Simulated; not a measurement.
# C₂H₅ClGe: one molecule under many settings, part 2 of 2

Gaussian basis; the settings change from run to run. Earlier steps stand in the parts before.

### 7 wB97X/def2-TZVPD

This run has multiplicity 3, atoms shaken by 0.15 Å, density fitting with cc-pVTZ-jkfit, relativity set to none, the search for lower states set to off.

Input file in.yaml:

```yaml
crystal:
  periodic: [false, false, false]
  atoms:
    - {symbol: C, position_ang: [-0.255842, 1.425619, -0.969563]}
    - {symbol: C, position_ang: [0.593230, 0.499088, -0.455896]}
    - {symbol: Ge, position_ang: [-0.332791, -0.972114, 0.902699]}
    - {symbol: Cl, position_ang: [-2.202615, -1.307639, 0.338671]}
    - {symbol: H, position_ang: [0.276201, 2.095414, -1.271898]}
    - {symbol: H, position_ang: [-1.121614, 1.078585, -1.042767]}
    - {symbol: H, position_ang: [2.021658, 0.655895, -0.218982]}
    - {symbol: H, position_ang: [0.512283, -2.664906, 0.243231]}
    - {symbol: H, position_ang: [0.224510, -0.851936, 2.391551]}
basis:
  gaussian: {orbitals: def2-TZVPD, fitting: {mean_field: cc-pVTZ-jkfit}}
magnetization: {spin_polarized: true, initial_magnetization: 2}
hamiltonian: {xc: {name: wB97X}, pseudopotentials: {relativity: none}}
scf: {lower_state_search: off}
output: {forces: true}
```

Launch:

```sh
dft run in.yaml --threads 4 --pin off --events-out ev --progress --plain --max-ram 10444MiB
```

The log of the run, shortened:

```text
Functional definition: wB97X
  name "wB97X"
  cite "Chai & Head-Gordon, J. Chem. Phys. 128, 084106 (2008) doi:10.1063/1.2834918"
  cite "Becke, J. Chem. Phys. 107, 8554 (1997) doi:10.1063/1.475007"
[...]
  # The coefficients of nought are those of the uniform gas.
[...]
      + exact_x_lr(omega)
[...]
      + integral(e_c_pw_opposite_spin*poly(b97_u_opposite, 1, cos1, cos2, cos3, cos4))
[...]
636 factors; integrals over basis functions are off by at most 3.8e-1 eV
636 factors; integrals over basis functions are off by at most 2.6e-3 eV
[...]
mean field -71189.41719814 eV, -2616.1628281114 hartree, gradient 3.9e-6 eV, S^2 2.009939; 0 other end points of the search recorded, 0 dependent functions left out
[...]
reference -71189.41715488 eV, -2616.1628265219 hartree; 34, 32 occupied and 185, 187 virtual orbitals, 636 factors
Total energy: -71189.41715488 eV, -2616.1628265219 hartree
Atom 0 at    -0.255842     1.425619    -0.969563 Å, force    -0.340947    -1.810078     2.370803 eV/Å
Atom 1 at     0.593230     0.499088    -0.455896 Å, force     7.167205    -6.948268     5.073252 eV/Å
Atom 2 at    -0.332791    -0.972114     0.902699 Å, force     7.364946    -0.540702    -0.843590 eV/Å
Atom 3 at    -2.202615    -1.307639     0.338671 Å, force    -3.735743    -0.249310    -0.614752 eV/Å
Atom 4 at     0.276201     2.095414    -1.271898 Å, force     4.257687     9.210047    -3.682059 eV/Å
Atom 5 at    -1.121614     1.078585    -1.042767 Å, force    -7.723046    -1.738652    -1.852506 eV/Å
Atom 6 at     2.021658     0.655895    -0.218982 Å, force    -4.898188    -0.423335    -0.955067 eV/Å
Atom 7 at     0.512283    -2.664906     0.243231 Å, force    -1.130604     2.632819     1.048820 eV/Å
Atom 8 at     0.224510    -0.851936     2.391551 Å, force    -0.961309    -0.132521    -0.544902 eV/Å
Dipole moment:    -0.003104     0.286816     0.095578 e Å
Checks for a lower state left out: stability, starts, cluster_reference, orbital_swaps, neighbouring_geometries, increment
```

Wall time 6 s (4 threads of Intel Xeon Platinum 8488C, shared host); peak memory 0.73 GiB.

Largest force 11.198 eV/Å, dipole 1.45 D, ⟨S²⟩ 2.010.

### 8 wB97M-V/def2-TZVPP

Options: atoms shaken by 0.15 Å, the search for lower states set to full.

Input file in.yaml:

```yaml
crystal:
  periodic: [false, false, false]
  atoms:
    - {symbol: C, position_ang: [-0.019787, 1.189149, -0.804906]}
    - {symbol: C, position_ang: [0.889539, 0.474776, -0.028056]}
    - {symbol: Ge, position_ang: [-0.009176, -1.017123, 1.007045]}
    - {symbol: Cl, position_ang: [-2.075963, -1.111310, 0.253816]}
    - {symbol: H, position_ang: [0.138392, 2.452268, -1.262452]}
    - {symbol: H, position_ang: [-1.299534, 1.271426, -1.033140]}
    - {symbol: H, position_ang: [1.749291, 0.402210, 0.058563]}
    - {symbol: H, position_ang: [0.408329, -2.567690, -0.011710]}
    - {symbol: H, position_ang: [-0.011807, -0.943883, 2.222924]}
basis:
  gaussian: {orbitals: def2-TZVPP}
hamiltonian: {xc: {name: wB97M-V}}
scf: {lower_state_search: full}
output: {forces: true}
```

Same command.

The log of the run, shortened:

```text
Functional definition: wB97M-V
  name "wB97M-V"
  cite "Mardirossian & Head-Gordon, J. Chem. Phys. 144, 214110 (2016) doi:10.1063/1.4952647"
  cite "Becke, J. Chem. Phys. 107, 8554 (1997) doi:10.1063/1.475007"
  cite "Vydrov & Van Voorhis, J. Chem. Phys. 133, 244103 (2010) doi:10.1063/1.3521275"
  # Of w^i u^j: cxij and so on, Table III.
[...]
  gx(w, u) = 1 - cx + cx01*u + cx10*w
  gss(w, u) = css00 + css04*u^4 + css10*w + css20*w^2 + css43*w^4*u^3
  gos(w, u) = cos00 + cos10*w + (cos20 + cos21*u)*w^2 + (cos60 + cos61*u)*w^6
[...]
      + integral(e_c_pw_mod_opposite_spin*gos(b97_w_opposite, b97_u_opposite)) + vv10(b, c)
1351 factors; their error is unknown
284 factors; integrals over basis functions are off by at most 2.3e-5 eV
[...]
Total energy: -71187.01166964 eV, -2616.0744265698 hartree
Atom 0 at    -0.019787     1.189149    -0.804906 Å, force    -0.817693     4.569063    -0.218034 eV/Å
Atom 1 at     0.889539     0.474776    -0.028056 Å, force   -18.784025     0.652848    -2.502763 eV/Å
Atom 2 at    -0.009176    -1.017123     1.007045 Å, force     0.185782    -2.544280   -14.464282 eV/Å
Atom 3 at    -2.075963    -1.111310     0.253816 Å, force     0.176155     0.242380     0.542689 eV/Å
Atom 4 at     0.138392     2.452268    -1.262452 Å, force     0.792440    -4.139407     1.005542 eV/Å
Atom 5 at    -1.299534     1.271426    -1.033140 Å, force     4.010450    -1.667384     1.548334 eV/Å
Atom 6 at     1.749291     0.402210     0.058563 Å, force    14.535591     0.292421     0.954716 eV/Å
Atom 7 at     0.408329    -2.567690    -0.011710 Å, force    -0.190370     2.214203     2.152332 eV/Å
Atom 8 at    -0.011807    -0.943883     2.222924 Å, force     0.091670     0.380155    10.981466 eV/Å
Dipole moment:     0.409068     0.253555     0.304803 e Å
```

It took 4.7 s on 4 threads of Intel Xeon Platinum 8488C, shared host; peak memory 0.81 GiB.

Largest force 18.961 eV/Å, dipole 2.74 D.

### 9 PBE-QIDH/6-31G*

Set apart from the defaults: a grid of angular degree 23.

Input file in.yaml:

```yaml
crystal:
  periodic: [false, false, false]
  atoms:
    - {symbol: C, position_ang: [-0.039147, 1.284982, -0.892255]}
    - {symbol: C, position_ang: [0.691032, 0.417670, -0.204823]}
    - {symbol: Ge, position_ang: [-0.055814, -1.094411, 0.736842]}
    - {symbol: Cl, position_ang: [-2.194189, -1.061067, 0.434439]}
    - {symbol: H, position_ang: [0.414113, 2.125022, -1.410448]}
    - {symbol: H, position_ang: [-1.118401, 1.191370, -0.965495]}
    - {symbol: H, position_ang: [1.770795, 0.544198, -0.154211]}
    - {symbol: H, position_ang: [0.445335, -2.437527, 0.185473]}
    - {symbol: H, position_ang: [0.174777, -1.016437, 2.253377]}
basis:
  gaussian: {orbitals: "6-31G*", final_grid: {core_spheres: 8, valence_spheres: 7, degree: 23}}
hamiltonian: {xc: {name: PBE-QIDH}}
output: {forces: true}
```

Launched as before.

The log of the run, shortened:

```text
Functional definition: PBE-QIDH
  name "PBE-QIDH"
  cite "Brémond, Sancho-García, Pérez-Jiménez & Adamo, J. Chem. Phys. 141, 031101 (2014) doi:10.1063/1.4890314"
  cite "Perdew, Burke & Ernzerhof, Phys. Rev. Lett. 77, 3865 (1996) doi:10.1103/PhysRevLett.77.3865"
[...]
921 factors; integrals over basis functions are off by at most 6.8e-4 eV
[...]
mean field -71155.17641858 eV, -2614.9045026721 hartree, gradient 3.3e-6 eV, S^2 0.000000; 0 other end points of the search recorded, 0 dependent functions left out
16 core orbitals not correlated: weight in the atoms' cores, before any rotation towards them, 1.000 or more for the frozen orbitals, at most 0.000 for the correlated occupied ones
reference -71155.17642848 eV, -2614.9045030360 hartree; 17, 17 occupied and 61, 61 virtual orbitals, 921 factors
second order -19.43869974 eV of doubles, -0.00000000 eV of singles
[...]
Total energy: -71161.65599507 eV, -2615.1426227158 hartree
Atom 0 at    -0.039147     1.284982    -0.892255 Å, force    -0.249108     0.243330    -0.198793 eV/Å
Atom 1 at     0.691032     0.417670    -0.204823 Å, force     0.228902    -0.328801     0.254761 eV/Å
Atom 2 at    -0.055814    -1.094411     0.736842 Å, force     0.072118     0.098467    -0.058344 eV/Å
Atom 3 at    -2.194189    -1.061067     0.434439 Å, force     0.045306    -0.009271     0.012514 eV/Å
Atom 4 at     0.414113     2.125022    -1.410448 Å, force    -0.062263    -0.064491     0.036351 eV/Å
Atom 5 at    -1.118401     1.191370    -0.965495 Å, force     0.114117     0.034949    -0.009643 eV/Å
Atom 6 at     1.770795     0.544198    -0.154211 Å, force    -0.091600    -0.012744    -0.002678 eV/Å
Atom 7 at     0.445335    -2.437527     0.185473 Å, force    -0.033658     0.044581     0.019642 eV/Å
Atom 8 at     0.174777    -1.016437     2.253377 Å, force    -0.023814    -0.006019    -0.053809 eV/Å
Dipole moment:     0.511516     0.150840    -0.036648 e Å
```

It took 1.4 s on 4 threads of Intel Xeon Platinum 8488C, shared host.

Largest force 0.475 eV/Å, dipole 2.57 D.

### 10 r2SCAN/cc-pVTZ-DK

This run has D3(BJ) with three-body dispersion, high accuracy.

Changes to in.yaml since step 9:

```diff
@@ -13,4 +13,5 @@
 basis:
-  gaussian: {orbitals: "6-31G*", final_grid: {core_spheres: 8, valence_spheres: 7, degree: 23}}
-hamiltonian: {xc: {name: PBE-QIDH}}
+  gaussian: {orbitals: cc-pVTZ-DK}
+hamiltonian: {xc: {name: r2SCAN}, dispersion: d3bjatm}
+accuracy: high
 output: {forces: true}
```

The command is unchanged.

The log of the run, shortened:

```text
Functional definition: r2SCAN
  name "r2SCAN"
  cite "Furness, Kaplan, Ning, Perdew & Sun, J. Phys. Chem. Lett. 11, 8208 (2020) doi:10.1021/acs.jpclett.0c02405"
  cite "Furness, Kaplan, Ning, Perdew & Sun, J. Phys. Chem. Lett. 11, 9248 (2020) doi:10.1021/acs.jpclett.0c03077"
  parent r2scan
[...]
3540 factors; integrals over basis functions are off by at most 4.4e-9 eV
[...]
mean field -71828.35022345 eV, -2639.6431837072 hartree, gradient 6.4e-8 eV, S^2 0.000000; 0 other end points of the search recorded, 0 dependent functions left out
[...]
reference -71828.35022433 eV, -2639.6431837397 hartree; 33, 33 occupied and 174, 174 virtual orbitals, 3540 factors
Total energy: -71828.40762125 eV, -2639.6452930375 hartree
Relativity: scalar
Atom 0 at    -0.039147     1.284982    -0.892255 Å, force    -0.110282     0.088021    -0.074673 eV/Å
Atom 1 at     0.691032     0.417670    -0.204823 Å, force     0.041379    -0.108721     0.080046 eV/Å
Atom 2 at    -0.055814    -1.094411     0.736842 Å, force     0.210452    -0.073391     0.077670 eV/Å
Atom 3 at    -2.194189    -1.061067     0.434439 Å, force    -0.055824    -0.003312    -0.004742 eV/Å
Atom 4 at     0.414113     2.125022    -1.410448 Å, force    -0.002331    -0.015866     0.010648 eV/Å
Atom 5 at    -1.118401     1.191370    -0.965495 Å, force     0.031007     0.000927     0.003094 eV/Å
Atom 6 at     1.770795     0.544198    -0.154211 Å, force    -0.009197    -0.031985     0.021032 eV/Å
Atom 7 at     0.445335    -2.437527     0.185473 Å, force    -0.068967     0.157605     0.067736 eV/Å
Atom 8 at     0.174777    -1.016437     2.253377 Å, force    -0.036236    -0.013278    -0.180810 eV/Å
Dipole moment:     0.446391     0.142430    -0.039415 e Å
```

Run time: 8.5 s. Hardware: 4 threads of Intel Xeon Platinum 8488C, shared host; peak memory 1.1 GiB.

Largest force 0.236 eV/Å, dipole 2.26 D.

### 11 The runs in one table

```csv
level,charge,multiplicity,geometry,functions,energy (eV),time
revPBE0/cc-pVDZ,0,3,relaxed,98,-71185.073,1.3 s
B97/pcseg-2,0,1,shaken,207,-71194.115,3 s
wB97M-V/cc-pVDZ,0,1,relaxed,98,-71191.019,2 s
B3LYP5/pcseg-2,0,1,relaxed,207,-71194.401,2.2 s
wPBEh/aug-pcseg-2,0,3,relaxed,316,-71181.606,7.5 s
wB97X/def2-TZVPD,0,3,shaken,219,-71189.417,6 s
wB97M-V/def2-TZVPP,0,1,shaken,222,-71187.012,4.7 s
PBE-QIDH/6-31G*,0,1,relaxed,94,-71161.656,1.4 s
r2SCAN/cc-pVTZ-DK,0,1,relaxed,207,-71828.408,8.5 s
```

### 12 Results

The summary covers parts 1 to 2.

```
                                         quantity                     value
                                             runs                         9
                                         quickest    revPBE0/cc-pVDZ, 1.3 s
                                          slowest  r2SCAN/cc-pVTZ-DK, 8.5 s
spread of total energies, same state and geometry                  666.8 eV
                  dipole, same state and geometry            2.26 to 2.57 D
```

**Reading.** r2SCAN/cc-pVTZ-DK took 7 times as long as revPBE0/cc-pVDZ. The jobs differ in tasks and options as well as level. Total energies at one charge and spin differ by 667 eV between levels, so only differences within one level mean anything. Some of these runs are scalar-relativistic and others not, which shifts the totals of all-electron atoms past neon by several eV an atom and more; core potentials, where a basis has them, take the core out of the total altogether. At the PBE0-D4/def2-TZVP geometry and in the same state, the sound runs without point charges leave forces up to 0.47 eV/Å (PBE-QIDH/6-31G*), against 19.0 eV/Å where the atoms were moved. At that geometry and state the dipole changes by 14 % between the lowest and highest value.
